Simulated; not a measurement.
**TePt: a Pt vacancy**

What does a Pt vacancy do to the electrons of TePt (R-3m host)? The defect is relaxed in a supercell and its densities are compared with the perfect crystal's.

The COD entry's cell or inner coordinates are ideal or old and differ from later refinements, so a difference from it is no clean test against experiment.

Method: DFT PBE, scalar-relativistic, plane waves, PAW.

**1. The system as given**

The structure is trigonal, space group R-3m (No. 166). Conventional cell: a = 3.963 Å, b = 3.963 Å, c = 19.983 Å, α = 90.00°, β = 90.00°, γ = 120.00°. Te (site symmetry 3m) has 3 Pt at 2.59 Å in its first shell of neighbours. Pt (site symmetry 3m) is surrounded by 3 Te at 2.59 Å and 3 Pt at 2.72 Å.

Coordinates:

```
CELL_PARAMETERS angstrom
3.96313 6.86435 0.00000
0.00000 -2.28811 -13.32207
-11.88940 6.86435 0.00000
ATOMIC_POSITIONS crystal
Te 0.77575 0.10300 0.92525
Te 0.27575 0.10300 0.92525
Te 0.52575 0.10300 0.67525
Te 0.40075 0.60300 0.80025
Te 0.02575 0.10300 0.67525
Te 0.90075 0.60300 0.80025
Te 0.27575 0.10300 0.42525
Te 0.15075 0.60300 0.55025
Te 0.77575 0.10300 0.42525
Te 0.65075 0.60300 0.55025
Te 0.02575 0.10300 0.17525
Te 0.90075 0.60300 0.30025
Te 0.52575 0.10300 0.17525
Te 0.40075 0.60300 0.30025
Te 0.65075 0.60300 0.05025
Te 0.15075 0.60300 0.05025
Te 0.84925 0.39700 0.94975
Te 0.34925 0.39700 0.94975
Te 0.59925 0.39700 0.69975
Te 0.47425 0.89700 0.82475
Te 0.09925 0.39700 0.69975
Te 0.97425 0.89700 0.82475
Te 0.34925 0.39700 0.44975
Te 0.22425 0.89700 0.57475
Te 0.84925 0.39700 0.44975
Te 0.72425 0.89700 0.57475
Te 0.09925 0.39700 0.19975
Te 0.97425 0.89700 0.32475
Te 0.59925 0.39700 0.19975
Te 0.47425 0.89700 0.32475
Te 0.72425 0.89700 0.07475
Te 0.22425 0.89700 0.07475
Pt 0.67362 0.69450 0.89121
Pt 0.17363 0.69450 0.89121
Pt 0.42363 0.69450 0.64121
Pt 0.29863 0.19450 0.76621
Pt 0.92362 0.69450 0.64121
Pt 0.79862 0.19450 0.76621
Pt 0.17363 0.69450 0.39121
Pt 0.04863 0.19450 0.51621
Pt 0.67362 0.69450 0.39121
Pt 0.54862 0.19450 0.51621
Pt 0.92362 0.69450 0.14121
Pt 0.79862 0.19450 0.26621
Pt 0.42362 0.69450 0.14121
Pt 0.29862 0.19450 0.26621
Pt 0.54862 0.19450 0.01621
Pt 0.04862 0.19450 0.01621
Pt 0.95137 0.80550 0.98379
Pt 0.45137 0.80550 0.98379
Pt 0.70138 0.80550 0.73379
Pt 0.57638 0.30550 0.85879
Pt 0.20137 0.80550 0.73379
Pt 0.07637 0.30550 0.85879
Pt 0.45137 0.80550 0.48379
Pt 0.32637 0.30550 0.60879
Pt 0.95138 0.80550 0.48379
Pt 0.82638 0.30550 0.60879
Pt 0.20137 0.80550 0.23379
Pt 0.07637 0.30550 0.35879
Pt 0.70138 0.80550 0.23379
Pt 0.57638 0.30550 0.35879
Pt 0.82638 0.30550 0.10879
Pt 0.32638 0.30550 0.10879
```

The runs take a perfect supercell of 64 atoms; the defect goes to fractional position (0.674, 0.695, 0.891).

**2. The perfect supercell**

input.yaml reads:

```yaml
crystal:
  lattice:
    - [3.963132, 6.864345, 0.0]
    - [0.0, -2.288115, -13.322067]
    - [-11.889397, 6.864346, 0.0]
  atoms:
    - { symbol: Te, position: [0.77575, 0.103, 0.92525] }
    - { symbol: Te, position: [0.27575, 0.103, 0.92525] }
    - { symbol: Te, position: [0.52575, 0.103, 0.67525] }
    - { symbol: Te, position: [0.40075, 0.603, 0.80025] }
    - { symbol: Te, position: [0.02575, 0.103, 0.67525] }
    - { symbol: Te, position: [0.90075, 0.603, 0.80025] }
    - { symbol: Te, position: [0.27575, 0.103, 0.42525] }
    - { symbol: Te, position: [0.15075, 0.603, 0.55025] }
    - { symbol: Te, position: [0.77575, 0.103, 0.42525] }
    - { symbol: Te, position: [0.65075, 0.603, 0.55025] }
    - { symbol: Te, position: [0.02575, 0.103, 0.17525] }
    - { symbol: Te, position: [0.90075, 0.603, 0.30025] }
    - { symbol: Te, position: [0.52575, 0.103, 0.17525] }
    - { symbol: Te, position: [0.40075, 0.603, 0.30025] }
    - { symbol: Te, position: [0.65075, 0.603, 0.05025] }
    - { symbol: Te, position: [0.15075, 0.603, 0.05025] }
    - { symbol: Te, position: [0.84925, 0.397, 0.94975] }
    - { symbol: Te, position: [0.34925, 0.397, 0.94975] }
    - { symbol: Te, position: [0.59925, 0.397, 0.69975] }
    - { symbol: Te, position: [0.47425, 0.897, 0.82475] }
    - { symbol: Te, position: [0.09925, 0.397, 0.69975] }
    - { symbol: Te, position: [0.97425, 0.897, 0.82475] }
    - { symbol: Te, position: [0.34925, 0.397, 0.44975] }
    - { symbol: Te, position: [0.22425, 0.897, 0.57475] }
    - { symbol: Te, position: [0.84925, 0.397, 0.44975] }
    - { symbol: Te, position: [0.72425, 0.897, 0.57475] }
    - { symbol: Te, position: [0.09925, 0.397, 0.19975] }
    - { symbol: Te, position: [0.97425, 0.897, 0.32475] }
    - { symbol: Te, position: [0.59925, 0.397, 0.19975] }
    - { symbol: Te, position: [0.47425, 0.897, 0.32475] }
    - { symbol: Te, position: [0.72425, 0.897, 0.07475] }
    - { symbol: Te, position: [0.22425, 0.897, 0.07475] }
    - { symbol: Pt, position: [0.673625, 0.694499, 0.891208] }
    - { symbol: Pt, position: [0.173625, 0.694499, 0.891208] }
    - { symbol: Pt, position: [0.423625, 0.694499, 0.641208] }
    - { symbol: Pt, position: [0.298625, 0.194499, 0.766208] }
    - { symbol: Pt, position: [0.923625, 0.694499, 0.641208] }
    - { symbol: Pt, position: [0.798625, 0.194499, 0.766208] }
    - { symbol: Pt, position: [0.173625, 0.694499, 0.391208] }
    - { symbol: Pt, position: [0.048625, 0.194499, 0.516208] }
    - { symbol: Pt, position: [0.673625, 0.694499, 0.391208] }
    - { symbol: Pt, position: [0.548625, 0.194499, 0.516208] }
    - { symbol: Pt, position: [0.923625, 0.694499, 0.141208] }
    - { symbol: Pt, position: [0.798625, 0.194499, 0.266208] }
    - { symbol: Pt, position: [0.423625, 0.694499, 0.141208] }
    - { symbol: Pt, position: [0.298625, 0.194499, 0.266208] }
    - { symbol: Pt, position: [0.548625, 0.194499, 0.016208] }
    - { symbol: Pt, position: [0.048625, 0.194499, 0.016208] }
    - { symbol: Pt, position: [0.951375, 0.805501, 0.983792] }
    - { symbol: Pt, position: [0.451375, 0.805501, 0.983792] }
    - { symbol: Pt, position: [0.701375, 0.805501, 0.733792] }
    - { symbol: Pt, position: [0.576375, 0.305501, 0.858792] }
    - { symbol: Pt, position: [0.201375, 0.805501, 0.733792] }
    - { symbol: Pt, position: [0.076375, 0.305501, 0.858792] }
    - { symbol: Pt, position: [0.451375, 0.805501, 0.483792] }
    - { symbol: Pt, position: [0.326375, 0.305501, 0.608792] }
    - { symbol: Pt, position: [0.951375, 0.805501, 0.483792] }
    - { symbol: Pt, position: [0.826375, 0.305501, 0.608792] }
    - { symbol: Pt, position: [0.201375, 0.805501, 0.233792] }
    - { symbol: Pt, position: [0.076375, 0.305501, 0.358792] }
    - { symbol: Pt, position: [0.701375, 0.805501, 0.233792] }
    - { symbol: Pt, position: [0.576375, 0.305501, 0.358792] }
    - { symbol: Pt, position: [0.826375, 0.305501, 0.108792] }
    - { symbol: Pt, position: [0.326375, 0.305501, 0.108792] }
basis:
  ecutwfc: 420
  fft_grid_basis: typed
kpoints:
  mp_grid: { grid: [2, 1, 1] }
hamiltonian:
  xc: pbe
  pseudopotentials: { kind: paw }
scf:
  occupations: { method: gaussian, width: 0.05 }
output:
  forces: true
  stress: false
  eigenvalues: true
  bader: false
  write_density: true
  volumetric_format: npy
```

Launch:

```bash
$ dft run input.yaml --threads 8 --pin off --max-ram 16384MiB --backend cpu --events-out ev --progress --plain --runs-dir out
```

Output, cut to the lines that bear on the results:

```text
Warning: RAYON_NUM_THREADS=8 ignored (pool sized by the plan → 8); use --threads N
[...]
Pseudopotentials: kind: paw
Pseudopotential: Te, paw, valence charge 16, recommended cutoff 420 eV (normal), Te.paw
Pseudopotential: Pt, paw, valence charge 18, recommended cutoff 420 eV (normal), Pt.paw
Functional definition: PBE
[...]
Crystal: 64 atoms, lattice volume = 1449.670 Å³
Basis set: ecut = 420 eV, 28355 PW (Γ), exchange–correlation on 108×192×192 points (8 copies of the dense FFT grid, shifted against one another)
Bands: 653, of which v1, the nominal top of the filled ones, is band 544 counted from 1 (543 counted from 0)
Symmetry: 32 space group operations
[...]
SCF converged after 8 iterations
Free energy (F): -624116.186676 eV
[...]
E sigma→0 (E₀):  -624116.161880 eV
Entropy (-TS):   -0.049593 eV (-0.775 meV/atom)
Fermi energy:    14.567807 eV
[...]
--- Forces (eV/Å), atoms counted from 1 ---
  atom   1  Te     0.08467009    -0.10850859     0.30702696
  atom   2  Te     0.08467009    -0.10850859     0.30702696
  atom   3  Te     0.08467009    -0.10850859     0.30702696
  atom   4  Te     0.08467009    -0.10850859     0.30702696
  atom   5  Te     0.08467009    -0.10850859     0.30702696
  atom   6  Te     0.08467009    -0.10850859     0.30702696
  atom   7  Te     0.08467009    -0.10850859     0.30702696
  atom   8  Te     0.08467009    -0.10850859     0.30702696
[...]
--- Band table (eV) ---
[...]
```

Wall time 12 s (8 threads of Intel Xeon 6975P-C (Granite Rapids), shared host); peak memory 7.3 GiB.

**3. Relaxing the defect cell**

Atoms within 3.2 Å of the site are nudged at random by about 0.03 Å, and the nearest get small starting moments, so that symmetry and spin can break.

Changes to input.yaml since step 2:

```diff
@@ -9,5 +9,5 @@
     - { symbol: Te, position: [0.52575, 0.103, 0.67525] }
-    - { symbol: Te, position: [0.40075, 0.603, 0.80025] }
+    - { symbol: Te, position: [0.3999923474, 0.6028134153, 0.8001760057], spin: 0.5 }
     - { symbol: Te, position: [0.02575, 0.103, 0.67525] }
-    - { symbol: Te, position: [0.90075, 0.603, 0.80025] }
+    - { symbol: Te, position: [0.8997016045, 0.6012456095, 0.7993527106], spin: 0.5 }
     - { symbol: Te, position: [0.27575, 0.103, 0.42525] }
@@ -20,3 +20,3 @@
     - { symbol: Te, position: [0.40075, 0.603, 0.30025] }
-    - { symbol: Te, position: [0.65075, 0.603, 0.05025] }
+    - { symbol: Te, position: [0.6545440529, 0.6034074665, 0.0519517614], spin: 0.5 }
     - { symbol: Te, position: [0.15075, 0.603, 0.05025] }
@@ -38,3 +38,2 @@
     - { symbol: Te, position: [0.22425, 0.897, 0.07475] }
-    - { symbol: Pt, position: [0.673625, 0.694499, 0.891208] }
     - { symbol: Pt, position: [0.173625, 0.694499, 0.891208] }
@@ -54,5 +53,5 @@
     - { symbol: Pt, position: [0.048625, 0.194499, 0.016208] }
-    - { symbol: Pt, position: [0.951375, 0.805501, 0.983792] }
-    - { symbol: Pt, position: [0.451375, 0.805501, 0.983792] }
-    - { symbol: Pt, position: [0.701375, 0.805501, 0.733792] }
+    - { symbol: Pt, position: [0.9492244587, 0.8062394184, 0.9810770613], spin: 0.5 }
+    - { symbol: Pt, position: [0.4512628051, 0.8021390175, 0.9847206835], spin: 0.5 }
+    - { symbol: Pt, position: [0.7008767042, 0.8001229429, 0.7318719992], spin: 0.5 }
     - { symbol: Pt, position: [0.576375, 0.305501, 0.858792] }
@@ -70,2 +69,4 @@
     - { symbol: Pt, position: [0.326375, 0.305501, 0.108792] }
+magnetization:
+  spin_polarized: true
 basis:
@@ -83,5 +84,10 @@
   stress: false
-  eigenvalues: true
+  eigenvalues: false
   bader: false
-  write_density: true
+  write_density: false
   volumetric_format: npy
+  populations: true
+relax:
+  adjacent_minimum: "off"
+  max_steps: 30
+  f_tol: 0.05
```

Launch:

```bash
$ dft run input.yaml --threads 8 --pin off --max-ram 16384MiB --backend cpu --events-out ev --progress --plain --runs-dir out
```

Output:

```text
settings of this run that can trade accuracy for cost: output.eigenvalues: false. Do not mix this run's numbers with those of runs without the same settings; the input reference describes each key
Warning: RAYON_NUM_THREADS=8 ignored (pool sized by the plan → 8); use --threads N
Engine: dft, x86_64-unknown-linux-gnu
Pseudopotentials: kind: paw
Pseudopotential: Te, paw, valence charge 16, recommended cutoff 420 eV (normal), Te.paw
Pseudopotential: Pt, paw, valence charge 18, recommended cutoff 420 eV (normal), Pt.paw
Functional definition: PBE
  parameter kappa = 0.804
  parameter beta = 0.06672455060314922
  exchange = pbe_x(kappa = kappa, mu = beta*pi^2/3)
  correlation = pbe_c(beta = beta)
Crystal: 63 atoms, lattice volume = 1449.670 Å³
Basis set: ecut = 420 eV, 28355 PW (Γ), exchange–correlation on 108×192×192 points (8 copies of the dense FFT grid, shifted against one another)
Bands: 644, of which v1, the nominal top of the filled ones, is band 535 counted from 1 (534 counted from 0)
Symmetry: 1 space group operations
Space group: P1 (ITA 1), of the structure as read, at distance tolerance 1.1e-4 Å
Magnetic group: BNS 1.1 (UNI 1), of the structure as read, at distance tolerance 1.1e-4 Å
k-points: 2
Non-local potential: Te, projectors of the file, l = 0: 2, l = 1: 2, l = 2: 2, l = 3: 2
Non-local potential: Pt, projectors of the file, l = 0: 3, l = 1: 2, l = 2: 2, l = 3: 1
PAW form: soft (Blöchl's): semilocal exchange-correlation on the pseudo side does not see the compensation charge
PAW one-centre angular grid: Te, 590 points (default); XC on 64 Gauss nodes
PAW one-centre angular grid: Pt, 590 points (default); XC on 64 Gauss nodes
Initial density: superposition of atomic densities (chi_scale 0.1, normalization cell)
Starting moments: Σ|m| = 3 μB on 6 of 63 sites
Initial wavefunctions: pseudopotential atomic-orbital guess
Functional: x = pbe(κ = 0.804, μ = 0.2195149727645171), c = pbe(β = 0.06672455060314922)
SCF iter   1: F=—  HF=-611598.908617 eV  |F-HF|=—  |Δ(HF+E_count)|=         —  Δρ=2.84e-2 (↑2.84e-2 ↓2.78e-2)  dr2=3.48e1  dr2_m=1.26e-1  M=0.721 μB ∫|m|=1.456 μB  β_m=0.30  ethr=3.10e-3  ⟨swp⟩=6.0  Hψ=9405  notcnv=0  defer=21
Mixer restart at iter 1: flushing history
preconditioner: auto → Kerker (q_TF=auto, 2.594 Å⁻¹)  [metal: Δε(μ)=0.008 eV  Ē_g=8.643 eV  σ=0.050 eV  W_gap=0.09  n_scr=426 (ndim 8)  ℏωp=21.9 eV  f_vac=0.011  D(μ)=27.85/eV (n_scr^D=164)]
spin=Collinear: Kerker preconditioning applied to the charge; magnetization (m = ρ↑ − ρ↓) channel mixes plain (no charge-response kernel on spin).
SCF iter   2: F=—  HF=-611593.835388 eV  |F-HF|=—  |Δ(HF+E_count)|=    5.07e0  Δρ=1.84e-2 (↑1.84e-2 ↓1.78e-2)  dr2=1.29e1  dr2_m=7.92e-2  M=0.532 μB ∫|m|=1.257 μB  β_m=0.51  ethr=3.10e-3  ⟨swp⟩=2.0  Hψ=3007  notcnv=0  defer=356
SCF iter   3: F=—  HF=-611591.506158 eV  |F-HF|=—  |Δ(HF+E_count)|=    2.33e0  Δρ=5.61e-3 (↑5.61e-3 ↓5.48e-3)  dr2=2.88e0  dr2_m=1.78e-2  M=0.345 μB ∫|m|=0.751 μB  β_m=0.76  ethr=1.21e-3  ⟨swp⟩=2.0  Hψ=3460  notcnv=0  defer=386
SCF iter   4: F=—  HF=-611591.172889 eV  |F-HF|=—  |Δ(HF+E_count)|=   3.33e-1  Δρ=1.48e-3 (↑1.48e-3 ↓1.38e-3)  dr2=3.25e-1  dr2_m=1.30e-3  M=0.139 μB ∫|m|=0.275 μB  β_m=0.84  ethr=2.69e-4  ⟨swp⟩=2.0  Hψ=2998  notcnv=0  defer=396
SCF iter   5: F=—  HF=-611591.126399 eV  |F-HF|=—  |Δ(HF+E_count)|=   4.65e-2  Δρ=5.71e-4 (↑5.71e-4 ↓5.65e-4)  dr2=5.60e-2  dr2_m=7.83e-5  M=0.047 μB ∫|m|=0.087 μB  β_m=0.91  ethr=3.04e-5  ⟨swp⟩=2.0  Hψ=3450  notcnv=0  defer=396
SCF iter   6: F=—  HF=-611591.124090 eV  |F-HF|=—  |Δ(HF+E_count)|=         —  Δρ=3.95e-4 (↑3.82e-4 ↓3.95e-4)  dr2=2.09e-2  dr2_m=1.93e-5  M=0.012 μB ∫|m|=0.025 μB  β_m=0.91  ethr=5.23e-6  ⟨swp⟩=2.0  Hψ=4468  notcnv=0  defer=396
SCF iter   7: F=—  HF=-611591.122433 eV  |F-HF|=—  |Δ(HF+E_count)|=   1.66e-3  Δρ=1.32e-4 (↑1.32e-4 ↓1.27e-4)  dr2=2.73e-3  dr2_m=2.64e-6  M=0.002 μB ∫|m|=0.007 μB  β_m=0.94  ethr=1.95e-6  ⟨swp⟩=2.2  Hψ=4228  notcnv=0  defer=396
[... 146 lines left out ...]
    - { symbol: Pt, position: [0.6706789784896983, 0.6960793654389081, 0.38980576057408234] }
    - { symbol: Pt, position: [0.5484014654287249, 0.194699090306582, 0.5140735885166081] }
    - { symbol: Pt, position: [0.9213767892512814, 0.6917333961546415, 0.14240136793907354] }
    - { symbol: Pt, position: [0.7988739410541612, 0.19140062734507063, 0.263420429551677] }
    - { symbol: Pt, position: [0.4226483390131562, 0.690366741873726, 0.14169034777539505] }
    - { symbol: Pt, position: [0.2967834946501504, 0.19259143456953914, 0.2634825674543014] }
    - { symbol: Pt, position: [0.5468767863526506, 0.19475274244247254, 0.013051090994285034] }
    - { symbol: Pt, position: [0.048019958995657516, 0.19502617961753385, 0.01424580174229412] }
    - { symbol: Pt, position: [0.939788193887989, 0.8005867099505374, 0.9844234149301276] }
    - { symbol: Pt, position: [0.4674032994659281, 0.7927355774836168, 0.9777375027321186] }
    - { symbol: Pt, position: [0.6985613513682287, 0.7926176347105293, 0.7479152030934811] }
    - { symbol: Pt, position: [0.5789263125295196, 0.3069000977044191, 0.8589364512109081] }
    - { symbol: Pt, position: [0.20036909008503892, 0.8031198768091278, 0.737431441334303] }
    - { symbol: Pt, position: [0.07875462488298385, 0.30779969931664264, 0.8599005430654882] }
    - { symbol: Pt, position: [0.45229343523776133, 0.8059266403793963, 0.48657381878108075] }
    - { symbol: Pt, position: [0.32774842806566107, 0.3061435945185163, 0.6094171131288606] }
    - { symbol: Pt, position: [0.9497739756163316, 0.805738596875483, 0.48768195185108426] }
    - { symbol: Pt, position: [0.8311443600887524, 0.3062421693460407, 0.6082198472549225] }
    - { symbol: Pt, position: [0.203669675282811, 0.805769819245958, 0.23384067944113968] }
    - { symbol: Pt, position: [0.07794095080817189, 0.3035161623181909, 0.35847205644058944] }
    - { symbol: Pt, position: [0.7019457261231955, 0.8048202595515116, 0.2329237112935239] }
    - { symbol: Pt, position: [0.5786830549013438, 0.30393563566481896, 0.35714428899749234] }
    - { symbol: Pt, position: [0.8267571284403097, 0.3044595121321235, 0.1085911979803148] }
    - { symbol: Pt, position: [0.32994705426330717, 0.306069048224543, 0.10883854135310587] }
--- Löwdin populations: 63 sites ---
  site symbol       q [e]    m [muB]
     0     Te     15.8914    -0.0000
     1     Te     15.8870    -0.0000
     2     Te     15.9056    -0.0000
     3     Te     15.9323    -0.0000
     4     Te     15.9087     0.0000
     5     Te     15.9572    -0.0000
     6     Te     15.8988     0.0000
     7     Te     15.8751     0.0000
     8     Te     15.8963     0.0000
     9     Te     15.9341     0.0000
    10     Te     15.9164    -0.0000
    11     Te     15.8988    -0.0000
    12     Te     15.9069    -0.0000
    13     Te     15.8901    -0.0000
    14     Te     15.9692    -0.0000
    15     Te     15.9078    -0.0000
    16     Te     15.8964     0.0000
    17     Te     15.9114    -0.0000
    18     Te     15.9051    -0.0000
    19     Te     15.9157    -0.0000
    20     Te     15.9077     0.0000
    21     Te     15.9165     0.0000
    22     Te     15.8832    -0.0000
    23     Te     15.9243    -0.0000
    24     Te     15.8882    -0.0000
    25     Te     15.8805     0.0000
    26     Te     15.8981    -0.0000
    27     Te     15.9002    -0.0000
    28     Te     15.9025     0.0000
    29     Te     15.8983    -0.0000
    30     Te     15.9108     0.0000
    31     Te     15.8399     0.0000
    32     Pt     17.8928     0.0000
    33     Pt     17.8917     0.0000
    34     Pt     17.8976    -0.0000
    35     Pt     17.8882    -0.0000
    36     Pt     17.8997     0.0000
    37     Pt     17.8935     0.0000
    38     Pt     17.8885    -0.0000
    39     Pt     17.8844    -0.0000
    40     Pt     17.8927    -0.0000
    41     Pt     17.8961    -0.0000
    42     Pt     17.8864     0.0000
    43     Pt     17.8933    -0.0000
    44     Pt     17.8871    -0.0000
    45     Pt     17.8948     0.0000
    46     Pt     17.8941     0.0000
    47     Pt     17.8580     0.0000
    48     Pt     17.8446    -0.0000
    49     Pt     17.8558     0.0000
    50     Pt     17.8861    -0.0000
    51     Pt     17.8870     0.0000
    52     Pt     17.8829     0.0000
    53     Pt     17.8922    -0.0000
    54     Pt     17.8936    -0.0000
    55     Pt     17.8939     0.0000
    56     Pt     17.8830     0.0000
    57     Pt     17.8852    -0.0000
    58     Pt     17.8940     0.0000
    59     Pt     17.9032    -0.0000
    60     Pt     17.8890    -0.0000
    61     Pt     17.8896     0.0000
    62     Pt     17.8947     0.0000
  spilling = 0.006105 (of n_electrons = 1070.000000)
settings of this run that can trade accuracy for cost: output.eigenvalues: false. Do not mix this run's numbers with those of runs without the same settings; the input reference describes each key
```

It took 4.1 min on 8 threads of Intel Xeon 6975P-C (Granite Rapids), shared host; peak memory 10 GiB.

| step | energy from step 1 (eV) | largest force component (eV/Å) |
| --- | --- | --- |
| 1 | 0.000 | 0.636 |
| 2 | -0.432 | 0.438 |
| 3 | -0.665 | 0.379 |
| 4 | -0.723 | 0.271 |
| 5 | -0.759 | 0.263 |
| 6 | -0.786 | 0.139 |
| 7 | -0.699 | 0.566 |
| 8 | -0.813 | 0.035 |

(Continued in part 2 of 3.)
